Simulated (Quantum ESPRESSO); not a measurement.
IrRu under changes of volume

One of the cells (13.924 Å³/atom); the others are scaled copies at fixed shape and fractional positions:

```
Ir Ru
1.0
     2.72491    0.00000    0.00000
    -1.36246    2.35984    0.00000
     0.00000    0.00000    4.33070
Ir Ru
1 1
Direct
  0.00000 0.00000 0.50000
  0.66667 0.33333 0.00000
```

The cell comes from a database or a generator and needn't be the stable form of this composition.

* Program: Quantum ESPRESSO 7.5
* Functional: PBEsol
* Potentials or basis: GBRV 1.5 PBEsol
* Cutoff: 612 eV
* Density cutoff: 4898 eV
* k mesh: 11 × 11 × 6
* Occupations: fermi-dirac, width 0.05 eV
* Spin: no spin polarisation

```csv
volume (Å³/atom),energy over the lowest point (meV/atom),pressure (GPa)
13.089,32.04,18.1
13.367,8.54,9.0
13.645,0.00,0.9
13.924,?,?
14.202,21.23,-12.7
14.481,48.14,-18.3
14.759,84.25,-23.3
```

What does the run at 13.924 Å³/atom give?

Energy over the lowest point 4.74 meV/atom; pressure -6.3 GPa.

Worked out: A Birch-Murnaghan fit of order 3 (a polynomial in V^(-2/3)) to the other rows has its minimum at 13.68 Å³/atom with B0 = V·E''(V) = 369 GPa and B' = 5.0 at fixed shape and positions, which overstates the stiffness. It gives 4.74 meV/atom at 13.924 Å³/atom, against the run's 4.74, and -dE/dV = -6.2 GPa, against -6.3.

Energies are extrapolated to zero smearing.

Time and hardware: 7 timed runs behind this (PBEsol single point; inputs of 2 atoms) took 14 to 18 s of wall time each (median 15 s), on 2 MPI ranks of Intel Xeon Platinum 8488C (Sapphire Rapids). Launch command: `OMP_NUM_THREADS=1 mpirun -n 2 pw.x -nk 2 -in pw.in > pw.out`. The hosts were shared, so the times are rough.
